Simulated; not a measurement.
# CaTeI3: from a guess to a relaxed structure, part 3 of 3

The task: take a trial cell of CaTeI3 to zero force and stress.

DFT PBE, scalar-relativistic, plane waves, PAW. Earlier steps stand in the parts before.

**4. Relaxation on the finer mesh**

The end of the coarse run is made exact in the group found at a tolerance of 0.06 Å and reduced to its primitive cell.

input.yaml reads:

```yaml
crystal:
  lattice:
    - [6.1453208626, 0.0, 0.0]
    - [0.0, 6.1453208626, 0.0]
    - [0.0, 0.0, 6.1453208626]
  atoms:
    - { symbol: Ca, position: [0.5, 0.5, 0.5] }
    - { symbol: Te, position: [0.0, 0.0, 0.0] }
    - { symbol: I, position: [0.0, 0.5, 0.0] }
    - { symbol: I, position: [0.0, 0.0, 0.5] }
    - { symbol: I, position: [0.5, 0.0, 0.0] }
basis:
  ecutwfc: 420
kpoints:
  mp_grid: { grid: [6, 6, 6] }
hamiltonian:
  xc: pbe
scf:
  occupations: { method: gaussian, width: 0.1 }
output:
  forces: true
  stress: true
  eigenvalues: true
  write_density: true
  write_potential: true
  elf: true
  volumetric_format: npy
relax:
  adjacent_minimum: "off"
  f_tol: 0.01
  max_steps: 80
  cell: { stress_tol: 0.05 }
```

Launch:

```
dft run input.yaml --threads 1 --pin off --max-ram 2560MiB --backend cpu --events-out ev --progress --plain --runs-dir out
```

Output:

```text
Warning: RAYON_NUM_THREADS=1 ignored (pool sized by the plan → 1); use --threads N
Engine: dft, aarch64-unknown-linux-gnu
Pseudopotentials: kind: paw
Pseudopotential: Ca, paw, valence charge 10, recommended cutoff 420 eV (normal), Ca.paw
Pseudopotential: Te, paw, valence charge 16, recommended cutoff 420 eV (normal), Te.paw
Pseudopotential: I, paw, valence charge 17, recommended cutoff 420 eV (normal), I.paw
Functional definition: PBE
  parameter kappa = 0.804
  parameter beta = 0.06672455060314922
  exchange = pbe_x(kappa = kappa, mu = beta*pi^2/3)
  correlation = pbe_c(beta = beta)
Crystal: 5 atoms, lattice volume = 232.078 Å³
Basis set: ecut = 420 eV, 4553 PW (Γ), exchange–correlation on 90×90×90 points (8 copies of the dense FFT grid, shifted against one another)
Bands: 47, of which v1, the nominal top of the filled ones, is band 39 counted from 1 (38 counted from 0)
Symmetry: 48 space group operations
Space group: Pm-3m (ITA 221), of the structure as read, at distance tolerance 6.1e-5 Å
k-points: 20 of 216
Non-local potential: Ca, projectors of the file, l = 0: 3, l = 1: 2, l = 2: 2
Non-local potential: Te, projectors of the file, l = 0: 2, l = 1: 2, l = 2: 2, l = 3: 2
Non-local potential: I, projectors of the file, l = 0: 2, l = 1: 2, l = 2: 2, l = 3: 2
PAW form: soft (Blöchl's): semilocal exchange-correlation on the pseudo side does not see the compensation charge
PAW one-centre angular grid: Ca, 110 points (default); XC on 64 Gauss nodes
PAW one-centre angular grid: Te, 590 points (default); XC on 64 Gauss nodes
PAW one-centre angular grid: I, 590 points (default); XC on 64 Gauss nodes
Initial density: superposition of atomic densities (neutral atoms: chi_scale 0, normalization atom), corrected by the library's trained network
Initial wavefunctions: pseudopotential atomic-orbital guess
Functional: x = pbe(κ = 0.804, μ = 0.2195149727645171), c = pbe(β = 0.06672455060314922)
SCF iter   1: F=—  HF=-31336.788875 eV  |F-HF|=—  |Δ(HF+E_count)|=         —  Δρ=7.54e-3  dr2=8.65e-1  ethr=1.77e-3  ⟨swp⟩=11.9  Hψ=4925  notcnv=0
preconditioner: auto → LDOS  [metal: Δε(μ)=0.081 eV  Ē_g=6.566 eV  σ=0.100 eV  W_gap=0.43  n_scr=32 (ndim 8)  ℏωp=12.7 eV  f_vac=0.078  D(μ)=1.70/eV (n_scr^D=6)  β→1.0]
SCF iter   2: F=—  HF=-31336.727454 eV  |F-HF|=—  |Δ(HF+E_count)|=   6.14e-2  Δρ=1.05e-2  dr2=1.49e0  ethr=1.12e-3  ⟨swp⟩=3.5  Hψ=1455  notcnv=0  defer=49
SCF iter   3: F=—  HF=-31336.617575 eV  |F-HF|=—  |Δ(HF+E_count)|=   1.10e-1  Δρ=1.66e-3  dr2=2.30e-2  ethr=1.12e-3  ⟨swp⟩=2.7  Hψ=1040  notcnv=0  defer=49
SCF iter   4: F=—  HF=-31336.614547 eV  |F-HF|=—  |Δ(HF+E_count)|=   3.03e-3  Δρ=8.78e-4  dr2=4.27e-3  ethr=2.99e-5  ⟨swp⟩=2.0  Hψ=1118  notcnv=0  defer=43
SCF iter   5: F=—  HF=-31336.613705 eV  |F-HF|=—  |Δ(HF+E_count)|=   8.42e-4  Δρ=4.75e-4  dr2=1.56e-3  ethr=5.54e-6  ⟨swp⟩=2.0  Hψ=1150  notcnv=0  defer=43
SCF iter   6: F=—  HF=-31336.613418 eV  |F-HF|=—  |Δ(HF+E_count)|=   2.87e-4  Δρ=2.22e-4  dr2=5.24e-4  ethr=2.02e-6  ⟨swp⟩=3.0  Hψ=1858  notcnv=0  defer=43
SCF iter   7: F=—  HF=-31336.613368 eV  |F-HF|=—  |Δ(HF+E_count)|=   5.00e-5  Δρ=1.34e-4  dr2=2.54e-4  ethr=6.80e-7  ⟨swp⟩=1.1  Hψ=900  notcnv=0  defer=43
SCF iter   8: F=—  HF=-31336.613339 eV  |F-HF|=—  |Δ(HF+E_count)|=   2.85e-5  Δρ=7.72e-5  dr2=7.03e-5  ethr=3.29e-7  ⟨swp⟩=1.0  Hψ=897  notcnv=0  defer=43
SCF iter   9: F=—  HF=-31336.613287 eV  |F-HF|=—  |Δ(HF+E_count)|=   5.25e-5  Δρ=4.33e-5  dr2=2.33e-5  ethr=9.13e-8  ⟨swp⟩=1.4  Hψ=934  notcnv=0  defer=43
SCF iter  10: F=—  HF=-31336.613283 eV  |F-HF|=—  |Δ(HF+E_count)|=   3.60e-6  Δρ=8.01e-6  dr2=6.59e-7  ethr=3.03e-8  ⟨swp⟩=2.0  Hψ=1092  notcnv=0  defer=43
SCF iter  11: F=-31336.613283 eV  HF=-31336.613283 eV  |F-HF|=9.31e-9  |Δ(HF+E_count)|=   6.66e-8  Δρ=1.35e-6  dr2=1.30e-8  ethr=1.30e-10  ⟨swp⟩=15.7  Hψ=7569  notcnv=0
SCF 1 converged in 11 iterations: F = -31336.613283 eV  dr2 = 1.30e-8
relax step   1: F+E_penalty+E_count = -31336.61328322 eV  Δ(F+E_penalty+E_count) = +0.000e0 eV  max|allowed force component| = 3.660e-29 eV/Å  Δτ_max = 0.0000 Å  P = +0.104 GPa  Ω = 232.078 Å³  (11 SCF iters, dr2 threshold 1.00e-7 eV, accepted)
Crystal: 5 atoms, lattice volume = 232.753 Å³
Initial density: handed on by an earlier stage of this run
Initial wavefunctions: those handed on with the density
iter 1 solved again at ethr=4.51e-7 eV; its pass at ethr=3.10e-3 eV (dr2=3.47e-4 eV) is discarded
SCF iter   1: F=—  HF=-31336.613643 eV  |F-HF|=—  |Δ(HF+E_count)|=         —  Δρ=1.48e-4  dr2=3.15e-4  ethr=4.51e-7  ⟨swp⟩=2.5  Hψ=4112  notcnv=0
preconditioner: auto → LDOS  [metal: Δε(μ)=0.023 eV  Ē_g=6.314 eV  σ=0.100 eV  W_gap=0.13  n_scr=32 (ndim 8)  ℏωp=12.8 eV  f_vac=0.105  D(μ)=6.68/eV (n_scr^D=32)  β→1.0]
SCF iter   2: F=—  HF=-31336.613587 eV  |F-HF|=—  |Δ(HF+E_count)|=   5.58e-5  Δρ=5.05e-5  dr2=1.26e-5  ethr=4.09e-7  ⟨swp⟩=1.5  Hψ=982  notcnv=0
SCF iter   3: F=—  HF=-31336.613540 eV  |F-HF|=—  |Δ(HF+E_count)|=   4.73e-5  Δρ=2.38e-5  dr2=3.60e-6  ethr=1.63e-8  ⟨swp⟩=2.2  Hψ=1288  notcnv=0
SCF iter   4: F=—  HF=-31336.613539 eV  |F-HF|=—  |Δ(HF+E_count)|=   6.79e-7  Δρ=1.34e-5  dr2=8.27e-7  ethr=4.67e-9  ⟨swp⟩=2.0  Hψ=1343  notcnv=0
SCF iter   5: F=—  HF=-31336.613539 eV  |F-HF|=—  |Δ(HF+E_count)|=   1.37e-7  Δρ=5.37e-6  dr2=1.39e-7  ethr=1.07e-9  ⟨swp⟩=2.2  Hψ=1709  notcnv=0
SCF iter   6: F=-31336.613539 eV  HF=-31336.613539 eV  |F-HF|=1.33e-8  |Δ(HF+E_count)|=   4.85e-8  Δρ=1.81e-6  dr2=1.94e-8  ethr=3.52e-11  ⟨swp⟩=11.1  Hψ=6214  notcnv=0
SCF 2 converged in 6 iterations: F = -31336.613539 eV  dr2 = 1.94e-8
relax step   2: F+E_penalty+E_count = -31336.61353865 eV  Δ(F+E_penalty+E_count) = -2.554e-4 eV  max|allowed force component| = 5.512e-29 eV/Å  Δτ_max = 0.0000 Å  P = +0.045 GPa  Ω = 232.753 Å³  energy of the carried Pulay correction = -5.792e-5 eV  (6 SCF iters, dr2 threshold 2.71e-8 eV, accepted)
Initial wavefunctions: pseudopotential atomic-orbital guess (no wavefunctions were taken with the density)
iter 1 solved again at ethr=2.29e-6 eV; its pass at ethr=3.10e-3 eV (dr2=1.76e-3 eV) is discarded
SCF iter   1: F=—  HF=-31336.612452 eV  |F-HF|=—  |Δ(HF+E_count)|=         —  Δρ=1.11e-4  dr2=1.45e-6  ethr=2.29e-6  ⟨swp⟩=3.1  Hψ=7107  notcnv=0
eigensolver tolerance schedule: the retry pair's looser diagonalisation over-reported the residual by 1211.23 of it (diagonalisation noise at 8.53 of the residual, at the tolerance the schedule requests for it); recorded, not acted on — ethr = c·dr2/N_el stays at c = 1.0e-1
preconditioner: auto → LDOS  [metal: Δε(μ)=0.023 eV  Ē_g=6.304 eV  σ=0.100 eV  W_gap=0.13  n_scr=32 (ndim 8)  ℏωp=12.8 eV  f_vac=0.105  D(μ)=6.74/eV (n_scr^D=56)  β→1.0]
SCF iter   2: F=—  HF=-31336.613593 eV  |F-HF|=—  |Δ(HF+E_count)|=   1.14e-3  Δρ=7.23e-6  dr2=6.02e-7  ethr=1.89e-9  ⟨swp⟩=3.2  Hψ=1858  notcnv=0
SCF iter   3: F=—  HF=-31336.613592 eV  |F-HF|=—  |Δ(HF+E_count)|=   6.24e-7  Δρ=3.82e-6  dr2=1.10e-7  ethr=7.82e-10  ⟨swp⟩=1.4  Hψ=957  notcnv=0
SCF iter   4: F=—  HF=-31336.613593 eV  |F-HF|=—  |Δ(HF+E_count)|=   5.66e-7  Δρ=1.41e-6  dr2=1.54e-8  ethr=1.43e-10  ⟨swp⟩=2.3  Hψ=1251  notcnv=0
SCF iter   5: F=—  HF=-31336.613593 eV  |F-HF|=—  |Δ(HF+E_count)|=   3.62e-9  Δρ=4.18e-7  dr2=9.12e-10  ethr=2.00e-11  ⟨swp⟩=2.5  Hψ=1704  notcnv=0
SCF iter   6: F=—  HF=-31336.613593 eV  |F-HF|=—  |Δ(HF+E_count)|=  7.28e-12  Δρ=2.25e-7  dr2=3.44e-10  ethr=1.18e-12  ⟨swp⟩=2.9  Hψ=1859  notcnv=0
SCF iter   7: F=-31336.613593 eV  HF=-31336.613593 eV  |F-HF|=2.91e-11  |Δ(HF+E_count)|=  1.09e-11  Δρ=6.93e-8  dr2=3.07e-11  ethr=1.00e-12  ⟨swp⟩=7.3  Hψ=4836  notcnv=0
SCF 3 converged in 7 iterations: F = -31336.613593 eV  dr2 = 3.07e-11
relax step   3: F+E_penalty+E_count = -31336.61359305 eV  Δ(F+E_penalty+E_count) = -5.440e-5 eV  max|allowed force component| = 6.274e-29 eV/Å  Δτ_max = 0.0000 Å  P = +0.045 GPa  Ω = 232.753 Å³  stress off target by 4.47e-2 GPa  SCF on the basis re-selected at this cell (its energy is not comparable with the rows above)  (7 SCF iters)
basis re-selected at this cell: Δ(F+E_penalty+E_count) = -5.440e-5 eV, ΔP = -0.000 GPa vs the last step (what re-selecting the basis moved, of the pressure what is left beyond the Pulay correction that the steps carried, after the strain that the cell walked since its last selection, with what the two solves' SCF thresholds leave and, on support functions, any second-order correction that the steps lacked; it is no measure of the basis error at this ecutwfc). This SCF's stress stands 4.47e-2 GPa from its target on what of the cell is left free (relax.cell.stress_tol is 5.00e-2 GPa) and its largest allowed force component is 6.27e-29 eV/Å (relax.f_tol is 1.00e-2 eV/Å): within both
SCF converged after 7 iterations
Free energy (F): -31336.613593 eV
Harris-Foulkes:  -31336.613593 eV  (|F-HF|=2.91e-11)
Internal energy: -31336.579864 eV  (E = F + TS)
E sigma→0 (E₀):  -31336.596729 eV
Entropy (-TS):   -0.033729 eV (-6.746 meV/atom)
Fermi energy:    5.640183 eV
--- Per-component energies (eV) ---
  E_band       = -1711.911808
  E_kinetic    = 1018.202309
  E_local      = -9739.423136  (includes V_loc(G=0)·N_el)
  E_nonlocal   = -522.024810
  E_hartree    = 4938.203847
  E_xc         = -643.221854
  E_vxc        = -657.533099  (∫ρ·V_xc dr)
  E_paw        = -19965.465215  (= ΣΔE_a)
  E_vpaw       = -1687.540693  (= ΣTr[D̂ρ^β])
  E_aug_tail   = -0.000154  (compensation charges beyond the density's cutoff)
  E_ewald      = -6422.850850
  E_smearing   = -0.033729  (= −TS)
  E_closure    = -0.000000  (closes the sum)
  Σ components = -31336.613593   (vs F -31336.613593, Δ=0.00e0)
--- Forces (eV/Å), atoms counted from 1 ---
  atom   1  Ca    -0.00000000    -0.00000000     0.00000000
  atom   2  Te     0.00000000     0.00000000     0.00000000
  atom   3  I     -0.00000000     0.00000000     0.00000000
  atom   4  I      0.00000000     0.00000000     0.00000000
  atom   5  I      0.00000000     0.00000000     0.00000000
  max |Σ_I F_I| component: 6.49e-29 eV/Å
--- Stress (GPa, compression-positive) ---
        0.044672      -0.000000       0.000000
       -0.000000       0.044672       0.000000
        0.000000       0.000000       0.044672
  P = ⅓ Tr σ = 0.0447 GPa (0.447 kbar)
--- Band table (eV; the first three rows and the last of 20) ---
  k-point 0: bands = ["-39.9876", "-39.9874", "-39.9874", "-39.9557", "-39.9557", "-39.9557", "-39.9551", "-39.9551", "-39.9551", "-39.8516", "-39.8516", "-39.8514", "-39.8514", "-39.8514", "-39.8514", "-39.2852", "-31.4262", "-31.4262", "-31.4262", "-31.4252", "-31.4252", "-20.1828", "-20.1828", "-20.1828", "-8.3734", "-7.2721", "-7.2721", "-4.3027", "0.0961", "0.0961", "0.0961", "2.9483", "2.9483", "2.9483", "2.9562", "2.9562", "2.9562", "4.9528", "6.0524", "6.0524", "6.1850", "6.1850", "6.1850", "8.1928", "8.1928", "8.1928", "9.4947"]
  k-point 1: bands = ["-39.9876", "-39.9874", "-39.9874", "-39.9557", "-39.9557", "-39.9557", "-39.9552", "-39.9552", "-39.9551", "-39.8516", "-39.8516", "-39.8514", "-39.8514", "-39.8514", "-39.8514", "-39.2852", "-31.4262", "-31.4262", "-31.4262", "-31.4252", "-31.4252", "-20.1828", "-20.1828", "-20.1828", "-8.3230", "-7.3172", "-7.2711", "-4.4390", "0.1257", "0.1257", "0.4966", "2.8324", "2.8582", "2.8582", "2.8887", "2.9487", "2.9487", "5.2574", "6.1011", "6.1419", "6.1943", "6.2565", "6.2565", "7.3162", "8.1560", "8.1560", "9.0374"]
  k-point 2: bands = ["-39.9876", "-39.9874", "-39.9874", "-39.9557", "-39.9556", "-39.9556", "-39.9553", "-39.9553", "-39.9551", "-39.8516", "-39.8516", "-39.8514", "-39.8514", "-39.8514", "-39.8514", "-39.2852", "-31.4262", "-31.4262", "-31.4262", "-31.4253", "-31.4252", "-20.1829", "-20.1828", "-20.1828", "-8.1998", "-7.4322", "-7.2692", "-4.6725", "0.1891", "0.1891", "1.3903", "2.6759", "2.6759", "2.7622", "2.7788", "2.9402", "2.9402", "5.5284", "6.0449", "6.2131", "6.2387", "6.3064", "6.4027", "6.4027", "8.0441", "8.1342", "8.1342"]
  k-point 19: bands = ["-39.9874", "-39.9874", "-39.9874", "-39.9555", "-39.9555", "-39.9555", "-39.9554", "-39.9554", "-39.9554", "-39.8516", "-39.8516", "-39.8516", "-39.8515", "-39.8514", "-39.8514", "-39.2852", "-31.4263", "-31.4263", "-31.4263", "-31.4254", "-31.4254", "-20.1829", "-20.1829", "-20.1829", "-7.4992", "-7.4992", "-7.4992", "-6.0117", "1.7000", "1.7000", "1.7000", "2.8219", "2.8219", "3.5744", "3.5744", "3.5744", "3.8881", "3.9500", "3.9500", "3.9500", "5.3085", "6.2163", "6.2163", "6.2163", "6.3630", "6.3630", "9.6214"]
--- Relaxed structure (2 steps of the walk, 2 accepted, 1 SCFs on fresh bases) ---
  F+E_penalty+E_count = -31336.61359305 eV   max|allowed force component| = 6.274e-29 eV/Å   (the final SCF, on the basis selected at the relaxed cell)
  cell:  # Å, volume = 232.7534 Å³
    - [6.1512778782901965, 3.209883240645393e-35, 3.209883240645393e-35]
    - [3.209883240645393e-35, 6.1512778782901965, 8.024708101613482e-36]
    - [3.209883240645393e-35, 8.024708101613482e-36, 6.1512778782901965]
  atoms:
    - { symbol: Ca, position: [0.49999999999999994, 0.49999999999999994, 0.49999999999999994] }
    - { symbol: Te, position: [-2.6932622119547598e-37, -8.467453166372918e-38, -1.2242100963430722e-38] }
    - { symbol: I, position: [3.835858301874956e-37, 0.49999999999999994, 2.8564902248004915e-38] }
    - { symbol: I, position: [4.243928333989312e-37, 1.7342976364860112e-38, 0.49999999999999994] }
    - { symbol: I, position: [0.49999999999999994, -3.060525240857947e-39, 8.161400642286856e-39] }
```

Wall time 52 s (1 thread of Arm Neoverse V1, shared host); peak memory 0.55 GiB.

The steps of the relaxation:

```
step  E - E(step 1) (eV/cell)  largest force component (eV/Å)  pressure (GPa)  volume (Å³)
   1                   0.0000                          0.0000            0.10       232.08
   2                  -0.0003                          0.0000            0.04       232.75
   3                  -0.0003                          0.0000            0.04       232.75
```

Step 1 is the start. Step 3 repeats the geometry before it on a plane-wave basis chosen anew for that cell, so its energy need not be comparable with the rows above.

|  | before | after | change |
| --- | --- | --- | --- |
| a (Å) | 6.145 | 6.151 | +0.1 % |
| b (Å) | 6.145 | 6.151 | +0.1 % |
| c (Å) | 6.145 | 6.151 | +0.1 % |
| volume (Å³/atom) | 46.42 | 46.55 | +0.3 % |
| shortest distance (Å) | 3.073 | 3.076 | +0.1 % |
| space group (0.01 Å) | Pm-3m | Pm-3m | same |

The run keeps the 48 symmetry operations of the start, so it could not have lowered the symmetry.

Density in a lattice plane of the grid's cell (edges 6.15 and 6.15 Å, at 0.000 of the third edge), which holds Te and I.

Values in e/Å³, 12 rows by 12 columns:
```
 6.31  2.12  0.41  0.21  0.46  1.92  6.53  1.92  0.46  0.21  0.41  2.12
 0.58  0.41  0.17  0.10  0.18  0.45  0.66  0.45  0.18  0.10  0.17  0.41
 0.28  0.21  0.10  0.05  0.06  0.11  0.14  0.11  0.06  0.05  0.10  0.21
 0.65  0.46  0.18  0.06  0.03  0.03  0.03  0.03  0.03  0.06  0.18  0.46
 6.69  1.92  0.45  0.11  0.03  0.01  0.01  0.01  0.03  0.11  0.45  1.92
18.52  6.53  0.66  0.14  0.03  0.01  0.01  0.01  0.03  0.14  0.66  6.53
 6.69  1.92  0.45  0.11  0.03  0.01  0.01  0.01  0.03  0.11  0.45  1.92
 0.65  0.46  0.18  0.06  0.03  0.03  0.03  0.03  0.03  0.06  0.18  0.46
 0.28  0.21  0.10  0.05  0.06  0.11  0.14  0.11  0.06  0.05  0.10  0.21
 0.58  0.41  0.17  0.10  0.18  0.45  0.66  0.45  0.18  0.10  0.17  0.41
 6.31  2.12  0.41  0.21  0.46  1.92  6.53  1.92  0.46  0.21  0.41  2.12
17.50  6.31  0.58  0.28  0.65  6.69 18.52  6.69  0.65  0.28  0.58  6.31
```
Columns run along the first of these edges and rows up along the second, over one cell in 12 and 12 even steps from the bottom left corner. Atoms in the plane (fractional): Te at (1.00, 1.00), I at (0.00, 0.50), I at (0.50, 0.00).

ELF in the same plane.

Values, 12 rows by 12 columns:
```
0.15 0.38 0.54 0.37 0.61 0.55 0.37 0.55 0.61 0.37 0.54 0.38
0.53 0.54 0.43 0.17 0.54 0.71 0.70 0.71 0.54 0.17 0.43 0.54
0.45 0.37 0.17 0.05 0.18 0.62 0.74 0.62 0.18 0.05 0.17 0.37
0.58 0.61 0.54 0.18 0.04 0.12 0.25 0.12 0.04 0.18 0.54 0.61
0.37 0.55 0.71 0.62 0.12 0.02 0.03 0.02 0.12 0.62 0.71 0.55
0.61 0.37 0.70 0.74 0.25 0.03 0.02 0.03 0.25 0.74 0.70 0.37
0.37 0.55 0.71 0.62 0.12 0.02 0.03 0.02 0.12 0.62 0.71 0.55
0.58 0.61 0.54 0.18 0.04 0.12 0.25 0.12 0.04 0.18 0.54 0.61
0.45 0.37 0.17 0.05 0.18 0.62 0.74 0.62 0.18 0.05 0.17 0.37
0.53 0.54 0.43 0.17 0.54 0.71 0.70 0.71 0.54 0.17 0.43 0.54
0.15 0.38 0.54 0.37 0.61 0.55 0.37 0.55 0.61 0.37 0.54 0.38
0.31 0.15 0.53 0.45 0.58 0.37 0.61 0.37 0.58 0.45 0.53 0.15
```
Columns run along the first of these edges and rows up along the second, over one cell in 12 and 12 even steps from the bottom left corner. Atoms in the plane (fractional): Te at (1.00, 1.00), I at (0.00, 0.50), I at (0.50, 0.00).

Both are smooth fields of the valence electrons: close to the nuclei they are not physical.

The highest ELF values outside the cores: 0.81 beside I, off the lines to its neighbours, 1.4 Å from I; 0.60 in the shell around I, 0.9 Å from I; 0.57 beside Te, off the lines to its neighbours, 1.3 Å from Te.

**5. What came out**

What follows sums up all 3 parts. Changes of volume or cell count from the first structure of part 1.

```
                              quantity                                                                      value
symmetry at the end (tolerance 0.05 Å)                                                space group Pm-3m (No. 221)
                     conventional cell  a = 6.151 Å, b = 6.151 Å, c = 6.151 Å, α = 90.00°, β = 90.00°, γ = 90.00°
                                volume                                                              46.55 Å³/atom
              energy over the elements                                                              -0.21 eV/atom
                       gap on the mesh                                                               none (metal)
```

In words: The space group Pm-3m (No. 221) is kept, and the volume per atom grows by 47.4 % from the first guess. A negative formation energy is needed for stability but isn't enough; other structures and compounds were not set against it here. No finished test with a distortion of lower symmetry is shown, so the end may be a saddle point. The runs treat I, Te without spin-orbit coupling. Spin polarisation is off in the runs that give these values; a magnetic solution could lie lower.
